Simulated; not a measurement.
# Sn2SeS3: properties of a relaxed candidate, part 2 of 3

Aim: for this structure of Sn2SeS3, compute bands, density of states and charges, tighten the relaxation and test it by its phonons.

DFT PBE, scalar-relativistic, plane waves, PAW. Earlier steps stand in the parts before.

## 3. A stricter relaxation, on the response runs' mesh and smearing

input.yaml

```yaml
crystal:
  lattice:
    - [3.8454294821, 0.0, 0.0]
    - [0.0, 3.8454294821, 0.0]
    - [0.0, 0.0, 9.0270285759]
  atoms:
    - { symbol: Sn, position: [0.5, 0.0, 0.6906802534] }
    - { symbol: Sn, position: [0.0, 0.5, 0.3093197466] }
    - { symbol: Se, position: [0.5, 0.5, 0.0] }
    - { symbol: S, position: [0.5, 0.0, 0.3838052405] }
    - { symbol: S, position: [0.0, 0.5, 0.6161947595] }
    - { symbol: S, position: [0.0, 0.0, 0.0] }
basis:
  ecutwfc: 420
kpoints:
  mp_grid: { grid: [10, 10, 4] }
hamiltonian:
  xc: pbe
scf:
  occupations: { method: fermi_dirac, width: 0.15 }
output:
  forces: true
  stress: true
  eigenvalues: true
relax:
  adjacent_minimum: "off"
  f_tol: 0.001
  max_steps: 60
  cell: { stress_tol: 0.01 }
```

Started as:

```bash
$ dft run input.yaml --threads 1 --pin off --max-ram 2560MiB --backend cpu --events-out ev --progress --plain --runs-dir out
```

Log:

```text
Warning: RAYON_NUM_THREADS=1 ignored (pool sized by the plan → 1); use --threads N
band count auto-derived: 39 (N_el = 62.0; filled up to band 31; 38 by the electrons, moments and atoms)
Engine: dft, x86_64-unknown-linux-gnu
Pseudopotentials: kind: paw
Pseudopotential: Sn, paw, valence charge 14, recommended cutoff 420 eV (normal), Sn.paw
Pseudopotential: Se, paw, valence charge 16, recommended cutoff 420 eV (normal), Se.paw
Pseudopotential: S, paw, valence charge 6, recommended cutoff 420 eV (normal), S.paw
Functional definition: PBE
  parameter kappa = 0.804
  parameter beta = 0.06672455060314922
  exchange = pbe_x(kappa = kappa, mu = beta*pi^2/3)
  correlation = pbe_c(beta = beta)
Crystal: 6 atoms, lattice volume = 133.486 Å³
Basis set: ecut = 420 eV, 2639 PW (Γ), exchange–correlation on 54×54×128 points (8 copies of the dense FFT grid, shifted against one another)
Bands: 39, of which v1, the nominal top of the filled ones, is band 31 counted from 1 (30 counted from 0)
Symmetry: 8 space group operations
Space group: P-4m2 (ITA 115), of the structure as read, at distance tolerance 5.1e-5 Å
k-points: 63 of 400 (time reversal used)
Non-local potential: Sn, projectors of the file, l = 0: 2, l = 1: 2, l = 2: 2, l = 3: 2
Non-local potential: Se, projectors of the file, l = 0: 2, l = 1: 2, l = 2: 3, l = 3: 1
Non-local potential: S, projectors of the file, l = 0: 2, l = 1: 2, l = 2: 2
PAW form: soft (Blöchl's): semilocal exchange-correlation on the pseudo side does not see the compensation charge
PAW one-centre angular grid: Sn, 590 points (default); XC on 64 Gauss nodes
PAW one-centre angular grid: Se, 590 points (default); XC on 64 Gauss nodes
PAW one-centre angular grid: S, 110 points (default); XC on 64 Gauss nodes
Initial density: superposition of atomic densities (neutral atoms: chi_scale 0, normalization atom), corrected by the library's trained network
Initial wavefunctions: pseudopotential atomic-orbital guess
Functional: x = pbe(κ = 0.804, μ = 0.2195149727645171), c = pbe(β = 0.06672455060314922)
SCF iter   1: F=—  HF=-20224.619934 eV  |F-HF|=—  |Δ(HF+E_count)|=         —  Δρ=3.06e-3  dr2=2.97e-2  ethr=1.77e-3  ⟨swp⟩=7.1  Hψ=10466  notcnv=0
preconditioner: auto → Kerker (q_TF=auto, 2.401 Å⁻¹)  [metal: Δε(μ)=0.020 eV  Ē_g=14.904 eV  σ=0.150 eV  W_gap=0.03  n_scr=30 (ndim 8)  ℏωp=23.2 eV  f_vac=0.000  D(μ)=3.36/eV (n_scr^D=18)]
SCF iter   2: F=—  HF=-20224.616106 eV  |F-HF|=—  |Δ(HF+E_count)|=   3.83e-3  Δρ=1.37e-3  dr2=3.53e-3  ethr=4.79e-5  ⟨swp⟩=1.1  Hψ=2968  notcnv=0
SCF iter   3: F=—  HF=-20224.616136 eV  |F-HF|=—  |Δ(HF+E_count)|=   3.03e-5  Δρ=4.87e-4  dr2=4.79e-4  ethr=5.69e-6  ⟨swp⟩=2.0  Hψ=4431  notcnv=0
SCF iter   4: F=—  HF=-20224.616172 eV  |F-HF|=—  |Δ(HF+E_count)|=   3.57e-5  Δρ=1.56e-4  dr2=7.02e-5  ethr=7.72e-7  ⟨swp⟩=3.0  Hψ=3833  notcnv=0
SCF iter   5: F=—  HF=-20224.616244 eV  |F-HF|=—  |Δ(HF+E_count)|=   7.18e-5  Δρ=7.81e-5  dr2=1.89e-5  ethr=1.13e-7  ⟨swp⟩=2.0  Hψ=4395  notcnv=0
SCF iter   6: F=—  HF=-20224.616244 eV  |F-HF|=—  |Δ(HF+E_count)|=   4.67e-7  Δρ=2.55e-5  dr2=1.78e-6  ethr=3.05e-8  ⟨swp⟩=2.0  Hψ=4439  notcnv=0
SCF iter   7: F=—  HF=-20224.616244 eV  |F-HF|=—  |Δ(HF+E_count)|=   2.28e-7  Δρ=9.23e-6  dr2=2.50e-7  ethr=2.87e-9  ⟨swp⟩=2.9  Hψ=4357  notcnv=0
SCF iter   8: F=-20224.616245 eV  HF=-20224.616245 eV  |F-HF|=1.79e-9  |Δ(HF+E_count)|=   7.82e-8  Δρ=2.16e-6  dr2=1.09e-8  ethr=1.61e-10  ⟨swp⟩=4.5  Hψ=8517  notcnv=0
SCF 1 converged in 8 iterations: F = -20224.616245 eV  dr2 = 1.09e-8
relax step   1: F+E_penalty+E_count = -20224.61624456 eV  Δ(F+E_penalty+E_count) = +0.000e0 eV  max|allowed force component| = 7.187e-2 eV/Å  Δτ_max = 0.0000 Å  P = +0.173 GPa  Ω = 133.486 Å³  (8 SCF iters, dr2 threshold 1.00e-7 eV, accepted)
Crystal: 6 atoms, lattice volume = 134.611 Å³
Basis set: ecut = 420 eV, 2655 PW (Γ), exchange–correlation on 54×54×128 points (8 copies of the dense FFT grid, shifted against one another)
Initial density: handed on by an earlier stage of this run
Initial wavefunctions: those handed on with the density
iter 1 solved again at ethr=8.88e-6 eV; its pass at ethr=3.10e-3 eV (dr2=5.51e-3 eV) is discarded
SCF iter   1: F=—  HF=-20224.617020 eV  |F-HF|=—  |Δ(HF+E_count)|=         —  Δρ=1.78e-3  dr2=5.58e-3  ethr=8.88e-6  ⟨swp⟩=2.0  Hψ=11720  notcnv=0
preconditioner: auto → Kerker (q_TF=auto, 2.398 Å⁻¹)  [metal: Δε(μ)=0.013 eV  Ē_g=14.897 eV  σ=0.150 eV  W_gap=0.02  n_scr=30 (ndim 8)  ℏωp=23.1 eV  f_vac=0.000  D(μ)=3.49/eV (n_scr^D=26)]
SCF iter   2: F=—  HF=-20224.616296 eV  |F-HF|=—  |Δ(HF+E_count)|=   7.24e-4  Δρ=9.54e-4  dr2=1.82e-3  ethr=8.88e-6  ⟨swp⟩=1.0  Hψ=2457  notcnv=0
SCF iter   3: F=—  HF=-20224.616064 eV  |F-HF|=—  |Δ(HF+E_count)|=   2.31e-4  Δρ=1.30e-4  dr2=5.38e-5  ethr=2.94e-6  ⟨swp⟩=2.1  Hψ=4064  notcnv=0
SCF iter   4: F=—  HF=-20224.616196 eV  |F-HF|=—  |Δ(HF+E_count)|=   1.31e-4  Δρ=5.39e-5  dr2=7.41e-6  ethr=8.68e-8  ⟨swp⟩=2.0  Hψ=4007  notcnv=0
SCF iter   5: F=—  HF=-20224.616196 eV  |F-HF|=—  |Δ(HF+E_count)|=   5.83e-7  Δρ=1.66e-5  dr2=8.64e-7  ethr=1.20e-8  ⟨swp⟩=2.0  Hψ=4408  notcnv=0
SCF iter   6: F=-20224.616196 eV  HF=-20224.616196 eV  |F-HF|=6.97e-8  |Δ(HF+E_count)|=   2.15e-7  Δρ=1.02e-5  dr2=1.89e-7  ethr=5.21e-10  ⟨swp⟩=5.4  Hψ=10413  notcnv=0
SCF 2 converged in 6 iterations: F = -20224.616196 eV  dr2 = 1.89e-7
relax step   2: F+E_penalty+E_count = -20224.61619635 eV  Δ(F+E_penalty+E_count) = +4.820e-5 eV  max|allowed force component| = 7.055e-2 eV/Å  Δτ_max = 0.0362 Å  P = -0.175 GPa  Ω = 134.611 Å³  energy of the carried Pulay correction = -1.877e-4 eV  (6 SCF iters, dr2 threshold 3.23e-7 eV, accepted)
Crystal: 6 atoms, lattice volume = 133.979 Å³
iter 1 solved again at ethr=2.05e-6 eV; its pass at ethr=3.10e-3 eV (dr2=1.27e-3 eV) is discarded
SCF iter   1: F=—  HF=-20224.618180 eV  |F-HF|=—  |Δ(HF+E_count)|=         —  Δρ=8.23e-4  dr2=1.17e-3  ethr=2.05e-6  ⟨swp⟩=2.1  Hψ=11400  notcnv=0
preconditioner: auto → Kerker (q_TF=auto, 2.399 Å⁻¹)  [metal: Δε(μ)=0.006 eV  Ē_g=14.903 eV  σ=0.150 eV  W_gap=0.01  n_scr=30 (ndim 8)  ℏωp=23.1 eV  f_vac=0.000  D(μ)=3.43/eV (n_scr^D=26)]
SCF iter   2: F=—  HF=-20224.618029 eV  |F-HF|=—  |Δ(HF+E_count)|=   1.51e-4  Δρ=4.45e-4  dr2=3.87e-4  ethr=1.88e-6  ⟨swp⟩=1.0  Hψ=2457  notcnv=0
SCF iter   3: F=—  HF=-20224.617979 eV  |F-HF|=—  |Δ(HF+E_count)|=   4.94e-5  Δρ=6.02e-5  dr2=1.18e-5  ethr=6.24e-7  ⟨swp⟩=2.1  Hψ=4098  notcnv=0
SCF iter   4: F=—  HF=-20224.618069 eV  |F-HF|=—  |Δ(HF+E_count)|=   8.96e-5  Δρ=2.47e-5  dr2=1.48e-6  ethr=1.90e-8  ⟨swp⟩=1.3  Hψ=2894  notcnv=0
iter 5 did not close the SCF: its close was put off for the readings that it lacked (scf_convergence_deferred on its scf_iter line)
SCF iter   5: F=-20224.618069 eV  HF=-20224.618069 eV  |F-HF|=2.57e-7  |Δ(HF+E_count)|=   1.40e-7  Δρ=7.72e-6  dr2=2.12e-7  ethr=2.39e-9  ⟨swp⟩=2.0  Hψ=4401  notcnv=0
SCF iter   6: F=-20224.618069 eV  HF=-20224.618069 eV  |F-HF|=1.65e-8  |Δ(HF+E_count)|=   7.24e-8  Δρ=4.78e-6  dr2=4.12e-8  ethr=3.42e-10  ⟨swp⟩=2.4  Hψ=9184  notcnv=0
SCF 3 converged in 6 iterations: F = -20224.618069 eV  dr2 = 4.12e-8
relax step   3: F+E_penalty+E_count = -20224.61806909 eV  Δ(F+E_penalty+E_count) = -1.873e-3 eV  max|allowed force component| = 8.146e-3 eV/Å  Δτ_max = 0.0156 Å  P = +0.001 GPa  Ω = 133.979 Å³  energy of the carried Pulay correction = -8.255e-5 eV  (6 SCF iters, dr2 threshold 3.11e-7 eV, accepted)
Crystal: 6 atoms, lattice volume = 133.969 Å³
iter 1 solved again at ethr=2.70e-8 eV; its pass at ethr=3.10e-3 eV (dr2=1.67e-5 eV) is discarded
SCF iter   1: F=—  HF=-20224.618002 eV  |F-HF|=—  |Δ(HF+E_count)|=         —  Δρ=7.50e-5  dr2=1.86e-5  ethr=2.70e-8  ⟨swp⟩=2.9  Hψ=11333  notcnv=0
preconditioner: auto → Kerker (q_TF=auto, 2.400 Å⁻¹)  [metal: Δε(μ)=0.005 eV  Ē_g=14.904 eV  σ=0.150 eV  W_gap=0.01  n_scr=30 (ndim 8)  ℏωp=23.1 eV  f_vac=0.000  D(μ)=3.43/eV (n_scr^D=26)]
SCF iter   2: F=—  HF=-20224.618086 eV  |F-HF|=—  |Δ(HF+E_count)|=   8.46e-5  Δρ=4.26e-5  dr2=7.03e-6  ethr=2.70e-8  ⟨swp⟩=1.0  Hψ=2457  notcnv=0
SCF iter   3: F=—  HF=-20224.618087 eV  |F-HF|=—  |Δ(HF+E_count)|=   8.58e-7  Δρ=7.81e-6  dr2=3.50e-7  ethr=1.13e-8  ⟨swp⟩=2.2  Hψ=3416  notcnv=0
SCF iter   4: F=—  HF=-20224.618081 eV  |F-HF|=—  |Δ(HF+E_count)|=   5.87e-6  Δρ=3.75e-6  dr2=3.69e-8  ethr=5.64e-10  ⟨swp⟩=2.4  Hψ=4283  notcnv=0
SCF iter   5: F=—  HF=-20224.618081 eV  |F-HF|=—  |Δ(HF+E_count)|=   1.43e-9  Δρ=1.72e-6  dr2=9.54e-9  ethr=5.95e-11  ⟨swp⟩=2.4  Hψ=4167  notcnv=0
SCF iter   6: F=-20224.618081 eV  HF=-20224.618081 eV  |F-HF|=2.47e-10  |Δ(HF+E_count)|=   1.29e-9  Δρ=7.09e-7  dr2=1.68e-9  ethr=6.69e-12  ⟨swp⟩=4.0  Hψ=7816  notcnv=0
SCF 4 converged in 6 iterations: F = -20224.618081 eV  dr2 = 1.68e-9
relax step   4: F+E_penalty+E_count = -20224.61808141 eV  Δ(F+E_penalty+E_count) = -1.231e-5 eV  max|allowed force component| = 2.860e-3 eV/Å  Δτ_max = 0.0011 Å  P = +0.008 GPa  Ω = 133.969 Å³  energy of the carried Pulay correction = -8.092e-5 eV  (6 SCF iters, dr2 threshold 4.15e-9 eV, accepted)
Crystal: 6 atoms, lattice volume = 134.000 Å³
iter 1 solved again at ethr=2.70e-8 eV; its pass at ethr=3.10e-3 eV (dr2=1.68e-5 eV) is discarded
SCF iter   1: F=—  HF=-20224.618000 eV  |F-HF|=—  |Δ(HF+E_count)|=         —  Δρ=6.35e-5  dr2=1.75e-5  ethr=2.70e-8  ⟨swp⟩=2.9  Hψ=11075  notcnv=0
preconditioner: auto → Kerker (q_TF=auto, 2.399 Å⁻¹)  [metal: Δε(μ)=0.006 eV  Ē_g=14.902 eV  σ=0.150 eV  W_gap=0.01  n_scr=30 (ndim 8)  ℏωp=23.1 eV  f_vac=0.000  D(μ)=3.43/eV (n_scr^D=26)]
SCF iter   2: F=—  HF=-20224.618083 eV  |F-HF|=—  |Δ(HF+E_count)|=   8.31e-5  Δρ=3.32e-5  dr2=6.22e-6  ethr=2.70e-8  ⟨swp⟩=1.0  Hψ=2457  notcnv=0
SCF iter   3: F=—  HF=-20224.618082 eV  |F-HF|=—  |Δ(HF+E_count)|=   1.09e-6  Δρ=5.72e-6  dr2=3.78e-7  ethr=1.00e-8  ⟨swp⟩=1.0  Hψ=2457  notcnv=0
SCF iter   4: F=—  HF=-20224.618082 eV  |F-HF|=—  |Δ(HF+E_count)|=   7.74e-7  Δρ=2.77e-6  dr2=3.83e-8  ethr=6.10e-10  ⟨swp⟩=2.0  Hψ=2845  notcnv=0
SCF iter   5: F=—  HF=-20224.618082 eV  |F-HF|=—  |Δ(HF+E_count)|=   7.08e-9  Δρ=1.21e-6  dr2=4.60e-9  ethr=6.17e-11  ⟨swp⟩=2.0  Hψ=4308  notcnv=0
SCF iter   6: F=-20224.618082 eV  HF=-20224.618082 eV  |F-HF|=9.09e-11  |Δ(HF+E_count)|=  7.42e-10  Δρ=5.10e-7  dr2=5.65e-10  ethr=1.02e-12  ⟨swp⟩=4.5  Hψ=8763  notcnv=0
SCF 5 converged in 6 iterations: F = -20224.618082 eV  dr2 = 5.65e-10
relax step   5: F+E_penalty+E_count = -20224.61808246 eV  Δ(F+E_penalty+E_count) = -1.057e-6 eV  max|allowed force component| = 5.212e-4 eV/Å  Δτ_max = 0.0011 Å  P = -0.005 GPa  Ω = 134.000 Å³  energy of the carried Pulay correction = -8.597e-5 eV  (6 SCF iters, dr2 threshold 6.32e-10 eV, accepted)
Initial wavefunctions: pseudopotential atomic-orbital guess (no wavefunctions were taken with the density)
iter 1 solved again at ethr=2.45e-7 eV; its pass at ethr=3.10e-3 eV (dr2=1.52e-4 eV) is discarded
SCF iter   1: F=—  HF=-20224.617895 eV  |F-HF|=—  |Δ(HF+E_count)|=         —  Δρ=1.09e-4  dr2=3.39e-7  ethr=2.45e-7  ⟨swp⟩=3.1  Hψ=16426  notcnv=0
preconditioner: auto → Kerker (q_TF=auto, 2.399 Å⁻¹)  [metal: Δε(μ)=0.006 eV  Ē_g=14.903 eV  σ=0.150 eV  W_gap=0.01  n_scr=30 (ndim 8)  ℏωp=23.1 eV  f_vac=0.000  D(μ)=3.42/eV (n_scr^D=26)]
SCF iter   2: F=—  HF=-20224.618125 eV  |F-HF|=—  |Δ(HF+E_count)|=   2.30e-4  Δρ=5.53e-5  dr2=8.63e-8  ethr=5.47e-10  ⟨swp⟩=2.1  Hψ=4363  notcnv=0
SCF iter   3: F=—  HF=-20224.618175 eV  |F-HF|=—  |Δ(HF+E_count)|=   5.00e-5  Δρ=2.64e-6  dr2=2.49e-9  ethr=1.39e-10  ⟨swp⟩=2.5  Hψ=3903  notcnv=0
SCF iter   4: F=—  HF=-20224.618175 eV  |F-HF|=—  |Δ(HF+E_count)|=   9.42e-8  Δρ=4.59e-7  dr2=2.94e-10  ethr=4.02e-12  ⟨swp⟩=2.0  Hψ=4410  notcnv=0
SCF iter   5: F=—  HF=-20224.618175 eV  |F-HF|=—  |Δ(HF+E_count)|=   1.33e-9  Δρ=1.64e-7  dr2=9.63e-11  ethr=1.00e-12  ⟨swp⟩=1.0  Hψ=2457  notcnv=0
SCF iter   6: F=—  HF=-20224.618175 eV  |F-HF|=—  |Δ(HF+E_count)|=  7.28e-12  Δρ=3.78e-8  dr2=1.05e-11  ethr=1.00e-12  ⟨swp⟩=1.0  Hψ=2457  notcnv=0
SCF iter   7: F=-20224.618175 eV  HF=-20224.618175 eV  |F-HF|=3.64e-12  |Δ(HF+E_count)|=  3.64e-12  Δρ=2.72e-8  dr2=9.32e-13  ethr=1.00e-12  ⟨swp⟩=5.2  Hψ=9352  notcnv=0
SCF 6 converged in 7 iterations: F = -20224.618175 eV  dr2 = 9.32e-13
relax step   6: F+E_penalty+E_count = -20224.61817488 eV  Δ(F+E_penalty+E_count) = -9.242e-5 eV  max|allowed force component| = 5.451e-4 eV/Å  Δτ_max = 0.0000 Å  P = -0.005 GPa  Ω = 134.000 Å³  stress off target by 5.03e-3 GPa  SCF on the basis re-selected at this cell (its energy is not comparable with the rows above)  (7 SCF iters)
basis re-selected at this cell: Δ(F+E_penalty+E_count) = -9.242e-5 eV, ΔP = +0.000 GPa vs the last step (what re-selecting the basis moved, of the pressure what is left beyond the Pulay correction that the steps carried, after the strain that the cell walked since its last selection, with what the two solves' SCF thresholds leave and, on support functions, any second-order correction that the steps lacked; it is no measure of the basis error at this ecutwfc). This SCF's stress stands 5.03e-3 GPa from its target on what of the cell is left free (relax.cell.stress_tol is 1.00e-2 GPa) and its largest allowed force component is 5.45e-4 eV/Å (relax.f_tol is 1.00e-3 eV/Å): within both
SCF converged after 7 iterations
Free energy (F): -20224.618175 eV
Harris-Foulkes:  -20224.618175 eV  (|F-HF|=3.64e-12)
Internal energy: -20224.379261 eV  (E = F + TS)
E sigma→0 (E₀):  -20224.498718 eV
Entropy (-TS):   -0.238914 eV (-39.819 meV/atom)
Fermi energy:    8.516793 eV
--- Per-component energies (eV) ---
  E_band       = -557.609470
  E_kinetic    = 803.785925
  E_local      = -4638.030909  (includes V_loc(G=0)·N_el)
  E_nonlocal   = -572.974929
  E_hartree    = 2450.357436
  E_xc         = -1159.376191
  E_vxc        = -550.312082  (∫ρ·V_xc dr)
  E_paw        = -11981.066794  (= ΣΔE_a)
  E_vpaw       = -500.791747  (= ΣTr[D̂ρ^β])
  E_aug_tail   = -0.000601  (compensation charges beyond the density's cutoff)
  E_ewald      = -5127.073197
  E_smearing   = -0.238914  (= −TS)
  E_closure    = 0.000000  (closes the sum)
  Σ components = -20224.618175   (vs F -20224.618175, Δ=0.00e0)
--- Forces (eV/Å), atoms counted from 1 ---
  atom   1  Sn    -0.00000000    -0.00000000    -0.00054515
  atom   2  Sn     0.00000000     0.00000000     0.00054515
  atom   3  Se    -0.00000000    -0.00000000     0.00000000
  atom   4  S      0.00000000     0.00000000    -0.00005395
  atom   5  S     -0.00000000    -0.00000000     0.00005395
  atom   6  S      0.00000000     0.00000000    -0.00000000
  max |Σ_I F_I| component: 3.12e-17 eV/Å
--- Stress (GPa, compression-positive) ---
       -0.005032       0.000000      -0.000000
        0.000000      -0.005032       0.000000
       -0.000000       0.000000      -0.003902
  P = ⅓ Tr σ = -0.0047 GPa (-0.047 kbar)
--- Band table (eV; the first three rows and the last of 63) ---
  k-point 0: bands = ["-39.6477", "-39.6441", "-39.4798", "-39.4798", "-39.4239", "-12.7804", "-12.7782", "-12.7754", "-12.7662", "-12.7413", "-12.7407", "-12.7407", "-12.7395", "-12.7324", "-12.7324", "-6.2065", "-5.3241", "-3.9372", "-1.3132", "1.7946", "3.8757", "4.4777", "4.4777", "4.9919", "5.0354", "5.2730", "5.2730", "6.3996", "6.3996", "8.5842", "8.7302", "11.0910", "11.0910", "11.5186", "12.4814", "12.8058", "13.3729", "13.5353", "13.5353"]
  k-point 1: bands = ["-39.6477", "-39.6441", "-39.4798", "-39.4798", "-39.4239", "-12.7807", "-12.7782", "-12.7755", "-12.7659", "-12.7413", "-12.7406", "-12.7406", "-12.7395", "-12.7324", "-12.7324", "-6.1889", "-5.3713", "-3.8949", "-1.3132", "1.9401", "3.1680", "4.5013", "4.5013", "5.0229", "5.2182", "5.2182", "5.8850", "6.4372", "6.4372", "8.5852", "8.7441", "10.5347", "11.0932", "11.0932", "12.4486", "12.5665", "13.6501", "13.6501", "14.4091"]
  k-point 2: bands = ["-39.6477", "-39.6441", "-39.4798", "-39.4798", "-39.4239", "-12.7810", "-12.7781", "-12.7755", "-12.7656", "-12.7413", "-12.7406", "-12.7406", "-12.7395", "-12.7325", "-12.7325", "-6.1698", "-5.4182", "-3.8544", "-1.3132", "2.3798", "2.4132", "4.5278", "4.5278", "5.0194", "5.1628", "5.1628", "6.4726", "6.4726", "6.6732", "8.6053", "8.6934", "9.6844", "11.0954", "11.0954", "12.2848", "12.6647", "13.9745", "13.9745", "14.0191"]
  k-point 62: bands = ["-39.6470", "-39.6444", "-39.4799", "-39.4799", "-39.4236", "-12.7983", "-12.7983", "-12.7546", "-12.7537", "-12.7429", "-12.7421", "-12.7394", "-12.7394", "-12.7158", "-12.7158", "-3.9016", "-3.5392", "-3.5218", "-3.5218", "2.0258", "2.0258", "2.8697", "2.8914", "3.3459", "3.3459", "4.4426", "4.4510", "6.4231", "6.4231", "6.6273", "6.7781", "11.8663", "11.8663", "12.5125", "12.5125", "13.0740", "13.1013", "13.1248", "13.3258"]
--- Relaxed structure (5 steps of the walk, 5 accepted, 1 SCFs on fresh bases) ---
  F+E_penalty+E_count = -20224.61817488 eV   max|allowed force component| = 5.451e-4 eV/Å   (the final SCF, on the basis selected at the relaxed cell)
  cell:  # Å, volume = 133.9997 Å³
    - [3.853694688021655, 7.970211630807245e-34, 7.362468625540625e-19]
    - [9.419341018226745e-34, 3.853694688021655, 6.521082243387745e-34]
    - [1.7283170834699001e-18, 1.5308041931562964e-33, 9.022966347934007]
  atoms:
    - { symbol: Sn, position: [0.5000000000000001, -3.338907402241548e-34, 0.6891673765706187] }
    - { symbol: Sn, position: [-9.857204702855201e-20, 0.5000000000000001, 0.31083262342938134] }
    - { symbol: Se, position: [0.5000000000000001, 0.5000000000000001, 6.405664430958969e-20] }
    - { symbol: S, position: [0.5000000000000001, 6.677814804483102e-35, 0.38171664569183117] }
    - { symbol: S, position: [-1.36083163980111e-19, 0.5000000000000001, 0.6182833543081689] }
    - { symbol: S, position: [-7.562494840006706e-33, 6.677814804483096e-35, 6.40566443095896e-20] }
```

It took 5.7 min on 1 thread of Intel Xeon at 2.50GHz (Skylake/Cascade Lake), shared host; peak memory 0.56 GiB.

The steps of the relaxation:

```
step  energy from step 1 (eV/cell)  largest force component (eV/Å)  pressure (GPa)  volume (Å³)
   1                        0.0000                          0.0719            0.17       133.49
   2                        0.0000                          0.0705           -0.17       134.61
   3                       -0.0018                          0.0081            0.00       133.98
   4                       -0.0018                          0.0029            0.01       133.97
   5                       -0.0018                          0.0005            0.00       134.00
   6                       -0.0019                          0.0005            0.00       134.00
```

Step 1 is the start. Step 6 repeats the geometry before it on a plane-wave basis chosen anew for that cell, so its energy need not be comparable with the rows above.

|  | before | after | change |
| --- | --- | --- | --- |
| a (Å) | 3.845 | 3.854 | +0.2 % |
| b (Å) | 3.845 | 3.854 | +0.2 % |
| c (Å) | 9.027 | 9.023 | 0.0 % |
| volume (Å³/atom) | 22.25 | 22.33 | +0.4 % |
| shortest distance (Å) | 2.719 | 2.725 | +0.2 % |
| space group (0.01 Å) | P-4m2 | P-4m2 | same |

The run keeps the 8 symmetry operations of the start, so it could not have lowered the symmetry.

[end of part 2 of 3]
